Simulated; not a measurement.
# Cu: rattled cells

This session takes Cu and sets out to compute energies and forces of randomly disturbed cells.

Computed with an electronic-structure code (DFT PBE, scalar-relativistic, plane waves, PAW, unless a step's input says otherwise).

### Step 1. The structure to begin with

Symmetry: Fm-3m, No. 225, cubic system. The conventional cell has a = 3.615 Å, b = 3.615 Å, c = 3.615 Å, α = 90.00°, β = 90.00°, γ = 90.00°. Around Cu (site symmetry m-3m) lie 12 Cu at 2.56 Å.

As a file:

```cif
data_structure
_symmetry_space_group_name_H-M 'P 1'
_symmetry_Int_Tables_number 1
_cell_length_a 5.1124
_cell_length_b 5.1124
_cell_length_c 5.1124
_cell_angle_alpha 60.000
_cell_angle_beta 60.000
_cell_angle_gamma 60.000
_cell_volume 94.48
loop_
_atom_site_label
_atom_site_type_symbol
_atom_site_fract_x
_atom_site_fract_y
_atom_site_fract_z
_atom_site_occupancy
Cu1 Cu 0.00000 0.00000 0.00000 1
Cu2 Cu 0.50000 0.00000 0.00000 1
Cu3 Cu 0.00000 0.50000 0.00000 1
Cu4 Cu 0.00000 0.00000 0.50000 1
Cu5 Cu 0.50000 0.50000 0.00000 1
Cu6 Cu 0.50000 0.00000 0.50000 1
Cu7 Cu 0.00000 0.50000 0.50000 1
Cu8 Cu 0.50000 0.50000 0.50000 1
```

The cell is taken as given, not relaxed at this level.

### Step 2. The reference: the undisturbed cell on the scan's mesh

input.yaml reads:

```yaml
crystal:
  lattice:
    - [-3.615, 3.615, 0.0]
    - [-3.615, 0.0, 3.615]
    - [0.0, 3.615, 3.615]
  atoms:
    - { symbol: Cu, position: [0.0, 0.0, 0.0] }
    - { symbol: Cu, position: [0.5, 0.0, 0.0] }
    - { symbol: Cu, position: [0.0, 0.5, 0.0] }
    - { symbol: Cu, position: [0.0, 0.0, 0.5] }
    - { symbol: Cu, position: [0.5, 0.5, 0.0] }
    - { symbol: Cu, position: [0.5, 0.0, 0.5] }
    - { symbol: Cu, position: [0.0, 0.5, 0.5] }
    - { symbol: Cu, position: [0.5, 0.5, 0.5] }
basis:
  ecutwfc: 420
kpoints:
  mp_grid: { grid: [12, 12, 12] }
hamiltonian:
  xc: pbe
scf:
  occupations: { method: gaussian, width: 0.15 }
output:
  forces: true
  stress: true
  eigenvalues: true
```

Started as:

```console
dft run input.yaml --threads 2 --pin off --max-ram 5120MiB --backend cpu --events-out ev --progress --plain --runs-dir out
```

Output, cut to the lines that bear on the results:

```text
Warning: RAYON_NUM_THREADS=2 ignored (pool sized by the plan → 2); use --threads N
[...]
Pseudopotentials: kind: paw
Pseudopotential: Cu, paw, valence charge 19, recommended cutoff 420 eV (normal), Cu.paw
Functional definition: PBE
[...]
Crystal: 8 atoms, lattice volume = 94.483 Å³
Basis set: ecut = 420 eV, 1837 PW (Γ), exchange–correlation on 72×72×72 points (8 copies of the dense FFT grid, shifted against one another)
Bands: 92, of which v1, the nominal top of the filled ones, is band 76 counted from 1 (75 counted from 0)
Symmetry: 384 space group operations
Space group: Fm-3m (ITA 225), of the structure as read, at distance tolerance 4.6e-5 Å
k-points: 72 of 1728
[...]
SCF iter   1: F=—  HF=-53001.406566 eV  |F-HF|=—  |Δ(HF+E_count)|=         —  Δρ=9.77e-4  dr2=3.90e-4  ethr=1.77e-3  ⟨swp⟩=4.9  Hψ=20971  notcnv=0  defer=212
[...]
SCF iter   6: F=-53001.407415 eV  HF=-53001.407415 eV  |F-HF|=8.19e-9  |Δ(HF+E_count)|=   8.19e-9  Δρ=2.87e-6  dr2=4.19e-9  ethr=6.58e-11  ⟨swp⟩=7.7  Hψ=25528  notcnv=0
[...]
SCF converged after 6 iterations
Free energy (F): -53001.407415 eV
[...]
E sigma→0 (E₀):  -53001.396177 eV
Entropy (-TS):   -0.022476 eV (-2.809 meV/atom)
Fermi energy:    16.787301 eV
[...]
--- Forces (eV/Å), atoms counted from 1 ---
  atom   1  Cu    -0.00000000    -0.00000000    -0.00000000
  atom   2  Cu    -0.00000000    -0.00000000    -0.00000000
  atom   3  Cu    -0.00000000    -0.00000000     0.00000000
  atom   4  Cu    -0.00000000    -0.00000000    -0.00000000
  atom   5  Cu    -0.00000000    -0.00000000     0.00000000
  atom   6  Cu    -0.00000000    -0.00000000    -0.00000000
  atom   7  Cu    -0.00000000    -0.00000000     0.00000000
  atom   8  Cu    -0.00000000    -0.00000000     0.00000000
[...]
--- Stress (GPa, compression-positive) ---
        1.791441       0.000000      -0.000000
       -0.000000       1.791441       0.000000
        0.000000      -0.000000       1.791441
  P = ⅓ Tr σ = 1.7914 GPa (17.914 kbar)
--- Band table (eV; the first three rows and the last of 72) ---
[...]
```

Run time: 5.2 s. Hardware: 2 threads of AMD EPYC 9R45 (Zen 5), shared host; peak memory 0.77 GiB.

The cell is repeated 8 times, 8 atoms in all. The reference gives a free energy of -53001.4074 eV, pressure 1.79 GPa, largest force 0.000 eV/Å and gap on the mesh none (metal).

### Step 3. Changing settings: hubbard.sites [{species: Cu, l: d, u_eff: 1.0}], hubbard.double_counting fll

input.yaml, as its differences from that of step 2:

```diff
@@ -20,2 +20,3 @@
   xc: pbe
+  hubbard: { sites: [{ species: Cu, l: d, u_eff: 1.0 }], double_counting: fll }
 scf:
@@ -24,3 +25,3 @@
   forces: true
+  eigenvalues: true
   stress: true
-  eigenvalues: true
```

Started as:

```console
dft run input.yaml --threads 2 --pin off --max-ram 5120MiB --backend cpu --events-out ev --progress --plain --runs-dir out
```

Output, cut to the lines that bear on the results:

```text
Warning: RAYON_NUM_THREADS=2 ignored (pool sized by the plan → 2); use --threads N
Cu: projections on atomic orbitals take those of the free atom [Ne] 3s2 3p6 3d10 4s1, of charge +0.00 (hamiltonian.pseudopotentials.projection_atoms); the dataset's partial waves leave at most 2.0e-6 of an orbital's norm unspanned inside its sphere
[...]
[... 3 set-up lines as earlier in the session ...]
[...]
Crystal: 8 atoms, lattice volume = 94.483 Å³
Basis set: ecut = 420 eV, 1837 PW (Γ), exchange–correlation on 72×72×72 points (8 copies of the dense FFT grid, shifted against one another)
Bands: 92, of which v1, the nominal top of the filled ones, is band 76 counted from 1 (75 counted from 0)
[... 2 set-up lines as earlier in the session ...]
k-points: 72 of 1728
[...]
SCF converged after 9 iterations
Free energy (F): -53000.649608 eV
[...]
E sigma→0 (E₀):  -53000.639860 eV
Entropy (-TS):   -0.019496 eV (-2.437 meV/atom)
Fermi energy:    16.688812 eV
[...]
--- Forces (eV/Å), atoms counted from 1 ---
  atom   1  Cu    -0.00000000    -0.00000000    -0.00000000
  atom   2  Cu    -0.00000000    -0.00000000     0.00000000
  atom   3  Cu    -0.00000000     0.00000000    -0.00000000
  atom   4  Cu    -0.00000000    -0.00000000     0.00000000
  atom   5  Cu    -0.00000000     0.00000000    -0.00000000
  atom   6  Cu    -0.00000000    -0.00000000     0.00000000
  atom   7  Cu    -0.00000000    -0.00000000    -0.00000000
  atom   8  Cu    -0.00000000     0.00000000    -0.00000000
[...]
--- Stress (GPa, compression-positive) ---
        2.160311       0.000000      -0.000000
        0.000000       2.160311      -0.000000
        0.000000       0.000000       2.160311
  P = ⅓ Tr σ = 2.1603 GPa (21.603 kbar)
--- Band table (eV; the first three rows and the last of 72) ---
[...]
Occupation matrices written to <dir>
```

Wall time 9.9 s (2 threads of AMD EPYC 9R45 (Zen 5), shared host); peak memory 1 GiB.

```tsv
run	ending	energy change	pressure (GPa)	gap (eV)	force (eV/Å)	cycles	time
step 2	converged	0	1.8	0.00	0.00	6	5.2 s
variant	converged	+94.7 meV/atom (Hubbard term changed: no physical gain or loss)	2.2	0.00	0.00	9	9.9 s
```

Changing the Hubbard U and double counting of the Hubbard term moves the energy by +94.7 meV/atom, and the pressure goes from 1.8 to 2.2 GPa. The U term adds an energy of its own, so the shift says nothing about which run is better. Cost: 9 SCF cycles against 6, 9.9 s against 5.2 s.

### Step 4. The scan: rattled cells

All atoms are moved at random with no net shift, in some cells together with a random strain.

### Step 5. Point rms move = 0.083 Å

input.yaml reads:

```yaml
crystal:
  lattice:
    - [-3.6808792855, 3.4747757944, -0.0142254745]
    - [-3.7079621043, -0.0413082933, 3.7983231146]
    - [-0.1718917265, 3.2886585934, 3.5851230948]
  atoms:
    - { symbol: Cu, position: [-0.0008648674, 0.0036370576, 0.010371314] }
    - { symbol: Cu, position: [0.5186330566, -0.0090183029, 0.000506849] }
    - { symbol: Cu, position: [0.0093058404, 0.4785299556, 0.00021452] }
    - { symbol: Cu, position: [-0.0053776804, 0.0213016125, 0.5017826239] }
    - { symbol: Cu, position: [0.4967716117, 0.510277913, -0.0149699677] }
    - { symbol: Cu, position: [0.4902024659, 0.0134592727, 0.5026706923] }
    - { symbol: Cu, position: [0.0032318752, 0.4982245449, 0.4856458951] }
    - { symbol: Cu, position: [0.4880976981, 0.4835879466, 0.5137780733] }
basis:
  ecutwfc: 420
kpoints:
  mp_grid: { grid: [12, 12, 12] }
hamiltonian:
  xc: pbe
scf:
  occupations: { method: gaussian, width: 0.15 }
output:
  forces: true
  stress: true
  eigenvalues: true
```

Started as:

```console
dft run input.yaml --threads 2 --pin off --max-ram 5120MiB --backend cpu --events-out ev --progress --plain --runs-dir out
```

Output, cut to the lines that bear on the results:

```text
Warning: RAYON_NUM_THREADS=2 ignored (pool sized by the plan → 2); use --threads N
[...]
[... 3 set-up lines as earlier in the session ...]
[...]
Crystal: 8 atoms, lattice volume = 90.621 Å³
Basis set: ecut = 420 eV, 1769 PW (Γ), exchange–correlation on 72×72×72 points (8 copies of the dense FFT grid, shifted against one another)
Bands: 92, of which v1, the nominal top of the filled ones, is band 76 counted from 1 (75 counted from 0)
Symmetry: 1 space group operations
Space group: P1 (ITA 1), of the structure as read, at distance tolerance 4.5e-5 Å
k-points: 868 of 1728 (time reversal used)
[...]
SCF iter   1: F=—  HF=-53000.820124 eV  |F-HF|=—  |Δ(HF+E_count)|=         —  Δρ=1.24e-3  dr2=6.03e-4  ethr=1.77e-3  ⟨swp⟩=5.0  Hψ=261881  notcnv=0  defer=2604
[...]
SCF iter   6: F=-53000.821001 eV  HF=-53000.821001 eV  |F-HF|=5.29e-8  |Δ(HF+E_count)|=   8.89e-8  Δρ=7.81e-6  dr2=5.09e-8  ethr=6.58e-11  ⟨swp⟩=7.5  Hψ=396399  notcnv=0
[...]
SCF converged after 6 iterations
Free energy (F): -53000.821001 eV
[...]
E sigma→0 (E₀):  -53000.807215 eV
Entropy (-TS):   -0.027573 eV (-3.447 meV/atom)
Fermi energy:    17.722553 eV
[...]
--- Forces (eV/Å), atoms counted from 1 ---
  atom   1  Cu    -0.05916426    -0.01436191    -0.13029903
  atom   2  Cu     0.59476237     0.29039237     0.15690653
  atom   3  Cu    -0.42212955    -0.75416986     0.35364362
  atom   4  Cu     0.67236279     0.63408507    -0.59925502
  atom   5  Cu    -0.01231420     0.32905903     0.09675301
  atom   6  Cu    -0.07828920     0.11213746    -0.39260782
  atom   7  Cu     0.12935044    -0.10451390     0.58429982
  atom   8  Cu    -0.82457699    -0.49262904    -0.06943789
[...]
--- Stress (GPa, compression-positive) ---
       11.348171       4.575218       2.777970
        4.575217      12.584447       6.082441
        2.777970       6.082442       9.264875
  P = ⅓ Tr σ = 11.0658 GPa (110.658 kbar)
--- Band table (eV; the first three rows and the last of 868) ---
[...]
```

It took 1.8 min on 2 threads of AMD EPYC 9R45 (Zen 5), shared host; peak memory 4.6 GiB.

### Step 6. rms move = 0.044 Å

input.yaml reads:

```yaml
crystal:
  lattice:
    - [-3.615, 3.615, 0.0]
    - [-3.615, 0.0, 3.615]
    - [0.0, 3.615, 3.615]
  atoms:
    - { symbol: Cu, position: [0.0010083332, -0.0012849682, -0.0106541428] }
    - { symbol: Cu, position: [0.503864989, -0.0044837948, 0.0003408088] }
    - { symbol: Cu, position: [-0.0026600143, 0.4986305574, 0.0063755822] }
    - { symbol: Cu, position: [-0.0084557582, 0.0066364993, 0.5000006075] }
    - { symbol: Cu, position: [0.4990931128, 0.5016785917, 0.0062853569] }
    - { symbol: Cu, position: [0.5053856047, -0.0033396048, 0.5044590024] }
    - { symbol: Cu, position: [-0.0097445124, 0.5115438573, 0.5001194334] }
    - { symbol: Cu, position: [0.5115082452, 0.4906188622, 0.4930733515] }
basis:
  ecutwfc: 420
kpoints:
  mp_grid: { grid: [12, 12, 12] }
hamiltonian:
  xc: pbe
scf:
  occupations: { method: gaussian, width: 0.15 }
output:
  forces: true
  stress: true
  eigenvalues: true
```

Started as:

```console
dft run input.yaml --threads 2 --pin off --max-ram 5120MiB --backend cpu --events-out ev --progress --plain --runs-dir out
```

Output, cut to the lines that bear on the results:

```text
[...]
SCF converged after 9 iterations
Free energy (F): -53001.333387 eV
[...]
E sigma→0 (E₀):  -53001.322195 eV
Entropy (-TS):   -0.022385 eV (-2.798 meV/atom)
Fermi energy:    16.787902 eV
[...]
--- Forces (eV/Å), atoms counted from 1 ---
  atom   1  Cu    -0.12413097     0.16301596     0.29468488
  atom   2  Cu     0.06820032    -0.09409422     0.29744038
  atom   3  Cu    -0.23548803    -0.02076028    -0.37223226
  atom   4  Cu    -0.19249603     0.34626705    -0.38731897
  atom   5  Cu     0.17584793    -0.15530561    -0.25241435
  atom   6  Cu     0.17422169    -0.43276988    -0.04489939
  atom   7  Cu    -0.04830731     0.34185779    -0.22382115
  atom   8  Cu     0.18215314    -0.14821147     0.68856433
[...]
--- Stress (GPa, compression-positive) ---
        2.182376      -0.055989       0.007103
       -0.055989       2.308969      -0.120310
        0.007103      -0.120310       2.262617
  P = ⅓ Tr σ = 2.2513 GPa (22.513 kbar)
--- Band table (eV; the first three rows and the last of 868) ---
[...]
```

It took 2.3 min on 2 threads of AMD EPYC 9R45 (Zen 5), shared host; peak memory 4.5 GiB.

### Step 7. Point rms move = 0.101 Å

input.yaml reads:

```yaml
crystal:
  lattice:
    - [-3.3122368536, 3.1882806675, -0.0670631365]
    - [-3.356481052, -0.1113073349, 3.4401635402]
    - [0.2761371447, 3.3973546758, 3.6049933501]
  atoms:
    - { symbol: Cu, position: [0.0044146126, -0.0087922393, 0.0218081094] }
    - { symbol: Cu, position: [0.5028827482, 0.0072252428, -0.0053632728] }
    - { symbol: Cu, position: [0.0025501663, 0.4956026814, -0.0012510288] }
    - { symbol: Cu, position: [-0.0240113019, 0.0034830956, 0.4933392137] }
    - { symbol: Cu, position: [0.4893754503, 0.5078041603, -0.011047594] }
    - { symbol: Cu, position: [0.4864565031, -0.0029231443, 0.5045282838] }
    - { symbol: Cu, position: [0.0060710517, 0.4946546925, 0.5235660659] }
    - { symbol: Cu, position: [0.5322607697, 0.5029455111, 0.4744202227] }
basis:
  ecutwfc: 420
kpoints:
  mp_grid: { grid: [12, 12, 12] }
hamiltonian:
  xc: pbe
scf:
  occupations: { method: gaussian, width: 0.15 }
output:
  forces: true
  stress: true
  eigenvalues: true
```

Started as:

```console
dft run input.yaml --threads 2 --pin off --max-ram 5120MiB --backend cpu --events-out ev --progress --plain --runs-dir out
```

Output, cut to the lines that bear on the results:

```text
Warning: RAYON_NUM_THREADS=2 ignored (pool sized by the plan → 2); use --threads N
[...]
[... 3 set-up lines as earlier in the session ...]
[...]
Crystal: 8 atoms, lattice volume = 82.411 Å³
Basis set: ecut = 420 eV, 1603 PW (Γ), exchange–correlation on 64×72×72 points (8 copies of the dense FFT grid, shifted against one another)
Bands: 92, of which v1, the nominal top of the filled ones, is band 76 counted from 1 (75 counted from 0)
[... 1 set-up line as earlier in the session ...]
Space group: P1 (ITA 1), of the structure as read, at distance tolerance 4.4e-5 Å
k-points: 868 of 1728 (time reversal used)
[...]
SCF iter   1: F=—  HF=-52999.430777 eV  |F-HF|=—  |Δ(HF+E_count)|=         —  Δρ=1.92e-3  dr2=1.53e-3  ethr=1.77e-3  ⟨swp⟩=5.0  Hψ=264270  notcnv=0  defer=2421
[...]
SCF iter   7: F=-52999.431830 eV  HF=-52999.431830 eV  |F-HF|=2.65e-8  |Δ(HF+E_count)|=   3.74e-8  Δρ=4.16e-6  dr2=1.01e-8  ethr=6.58e-11  ⟨swp⟩=8.2  Hψ=371182  notcnv=0
[...]
SCF converged after 7 iterations
Free energy (F): -52999.431830 eV
[...]
E sigma→0 (E₀):  -52999.418461 eV
Entropy (-TS):   -0.026738 eV (-3.342 meV/atom)
Fermi energy:    19.982434 eV
[...]
--- Forces (eV/Å), atoms counted from 1 ---
  atom   1  Cu     0.44196661    -1.06291045    -0.48766196
  atom   2  Cu    -0.17290145     0.17147885    -0.30353095
  atom   3  Cu    -0.09362450    -0.20283439     0.50978257
  atom   4  Cu    -0.90813342     1.78076548     0.34486251
  atom   5  Cu    -0.34254443     0.86045378    -0.03404148
  atom   6  Cu     0.16219094    -0.52105681     0.16239502
  atom   7  Cu     0.09653881    -0.14481940    -0.80212527
  atom   8  Cu     0.81650654    -0.88107717     0.61031863
[...]
--- Stress (GPa, compression-positive) ---
       36.316463     -15.151608      -7.555515
      -15.151606      36.862007      -4.815571
       -7.555516      -4.815572      32.024401
  P = ⅓ Tr σ = 35.0676 GPa (350.676 kbar)
--- Band table (eV; the first three rows and the last of 868) ---
[...]
```

It took 1.7 min on 2 threads of AMD EPYC 9R45 (Zen 5), shared host; peak memory 4.3 GiB.

### Step 8. Variant: ecutwfc 400 eV, ecutrho_ratio 4, scf.algorithm density_mixing

input.yaml, as its differences from that of step 7:

```diff
@@ -15,3 +15,4 @@
 basis:
-  ecutwfc: 420
+  ecutwfc: "400 eV"
+  ecutrho_ratio: 4
 kpoints:
@@ -22,5 +23,6 @@
   occupations: { method: gaussian, width: 0.15 }
+  algorithm: density_mixing
 output:
   forces: true
+  eigenvalues: true
   stress: true
-  eigenvalues: true
```

Started as:

```console
dft run input.yaml --threads 2 --pin off --max-ram 5120MiB --backend cpu --events-out ev --progress --plain --runs-dir out
```

Output, cut to the lines that bear on the results:

```text
Warning: basis.ecutwfc = 400 eV is below the records' recommended 420 eV, and the density's cutoff is lower with it unless basis.ecutrho_ratio is high enough to keep the records' density cutoff: compare with a run at a higher cutoff
Warning: basis.ecutrho_ratio = 4 (ecutrho = 1600 eV) is below the records' recommended 1680 eV
Warning: RAYON_NUM_THREADS=2 ignored (pool sized by the plan → 2); use --threads N
[...]
[... 3 set-up lines as earlier in the session ...]
[...]
Crystal: 8 atoms, lattice volume = 82.411 Å³
Basis set: ecut = 400 eV, 1501 PW (Γ), exchange–correlation on 60×64×72 points (8 copies of the dense FFT grid, shifted against one another)
Bands: 92, of which v1, the nominal top of the filled ones, is band 76 counted from 1 (75 counted from 0)
[... 2 set-up lines as earlier in the session ...]
k-points: 868 of 1728 (time reversal used)
[...]
SCF iter   1: F=—  HF=-52999.425104 eV  |F-HF|=—  |Δ(HF+E_count)|=         —  Δρ=1.99e-3  dr2=1.55e-3  ethr=1.77e-3  ⟨swp⟩=5.0  Hψ=261443  notcnv=0  defer=2739
[...]
SCF iter   7: F=-52999.426249 eV  HF=-52999.426249 eV  |F-HF|=2.64e-8  |Δ(HF+E_count)|=   2.51e-8  Δρ=4.36e-6  dr2=1.12e-8  ethr=6.58e-11  ⟨swp⟩=8.2  Hψ=370504  notcnv=0
[...]
SCF converged after 7 iterations
Free energy (F): -52999.426249 eV
[...]
E sigma→0 (E₀):  -52999.412880 eV
Entropy (-TS):   -0.026738 eV (-3.342 meV/atom)
Fermi energy:    19.982995 eV
[...]
--- Forces (eV/Å), atoms counted from 1 ---
  atom   1  Cu     0.44174692    -1.06296901    -0.48778066
  atom   2  Cu    -0.17295233     0.17151289    -0.30334182
  atom   3  Cu    -0.09389310    -0.20276148     0.50955359
  atom   4  Cu    -0.90797792     1.78076494     0.34489385
  atom   5  Cu    -0.34205427     0.86029294    -0.03390906
  atom   6  Cu     0.16213282    -0.52115619     0.16243423
  atom   7  Cu     0.09636299    -0.14494814    -0.80226156
  atom   8  Cu     0.81663402    -0.88073245     0.61041110
[...]
--- Stress (GPa, compression-positive) ---
       36.339116     -15.148599      -7.553458
      -15.148598      36.886992      -4.813743
       -7.553459      -4.813744      32.047156
  P = ⅓ Tr σ = 35.0911 GPa (350.911 kbar)
--- Band table (eV; the first three rows and the last of 868) ---
[...]
```

Run time: 99 s. Hardware: 2 threads of AMD EPYC 9R45 (Zen 5), shared host; peak memory 4.1 GiB.

```tsv
run	ending	energy change	pressure (GPa)	gap (eV)	force (eV/Å)	cycles	time
step 7	converged	0	35.1	0.00	2.03	7	1.7 min
variant	converged	+0.7 meV/atom	35.1	0.00	2.03	7	99 s
```

Changing the cutoff, numerical grids and solver moves the energy by +0.7 meV/atom. The log warns that the cutoff is under what these potentials recommend, so the shift holds truncation error.

### Step 9. Point rms move = 0.383 Å

input.yaml reads:

```yaml
crystal:
  lattice:
    - [-3.8831854744, 3.5755473571, 0.4575104893]
    - [-4.0756463394, 0.2650496242, 3.8951217378]
    - [-0.3709363434, 3.662121503, 3.7892350186]
  atoms:
    - { symbol: Cu, position: [0.0011477047, 0.0047924605, -0.0192165781] }
    - { symbol: Cu, position: [0.525223723, -0.0340621529, -0.0893266454] }
    - { symbol: Cu, position: [0.0059874988, 0.4978875381, 0.01400522] }
    - { symbol: Cu, position: [0.0280296045, 0.047804623, 0.3838515793] }
    - { symbol: Cu, position: [0.4537177247, 0.5169864899, 0.1179409663] }
    - { symbol: Cu, position: [0.458791243, 0.040312432, 0.5171367617] }
    - { symbol: Cu, position: [0.0073961518, 0.4318560716, 0.4991190044] }
    - { symbol: Cu, position: [0.5197063494, 0.4944225377, 0.5764896919] }
basis:
  ecutwfc: 420
kpoints:
  mp_grid: { grid: [12, 12, 12] }
hamiltonian:
  xc: pbe
scf:
  occupations: { method: gaussian, width: 0.15 }
output:
  forces: true
  stress: true
  eigenvalues: true
```

Started as:

```console
dft run input.yaml --threads 2 --pin off --max-ram 5120MiB --backend cpu --events-out ev --progress --plain --runs-dir out
```

Output, cut to the lines that bear on the results:

```text
[...]
SCF converged after 11 iterations
Free energy (F): -52997.130297 eV
[...]
E sigma→0 (E₀):  -52997.117481 eV
Entropy (-TS):   -0.025632 eV (-3.204 meV/atom)
Fermi energy:    16.756385 eV
[...]
--- Forces (eV/Å), atoms counted from 1 ---
  atom   1  Cu     2.37874910    -0.81371487     0.73338913
  atom   2  Cu    -1.45076811     2.43926346     2.50808413
  atom   3  Cu    -1.87235782    -1.62613348    -0.06287608
  atom   4  Cu     2.78624698     2.47407649    -0.03640817
  atom   5  Cu    -2.09329295     0.15929779    -1.97274517
  atom   6  Cu    -0.05920496     1.54378428    -6.06150510
  atom   7  Cu    -0.19771879    -2.65199655     4.48034442
  atom   8  Cu     0.50834751    -1.52457783     0.41174000
[...]
--- Stress (GPa, compression-positive) ---
       27.449391       4.119687       7.667270
        4.119686      28.893395      -7.706132
        7.667270      -7.706132      16.521026
  P = ⅓ Tr σ = 24.2879 GPa (242.879 kbar)
--- Band table (eV; the first three rows and the last of 868) ---
[...]
```

Wall time 3 min (2 threads of AMD EPYC 9R45 (Zen 5), shared host); peak memory 4.5 GiB.

(Continued in part 2 of 2.)
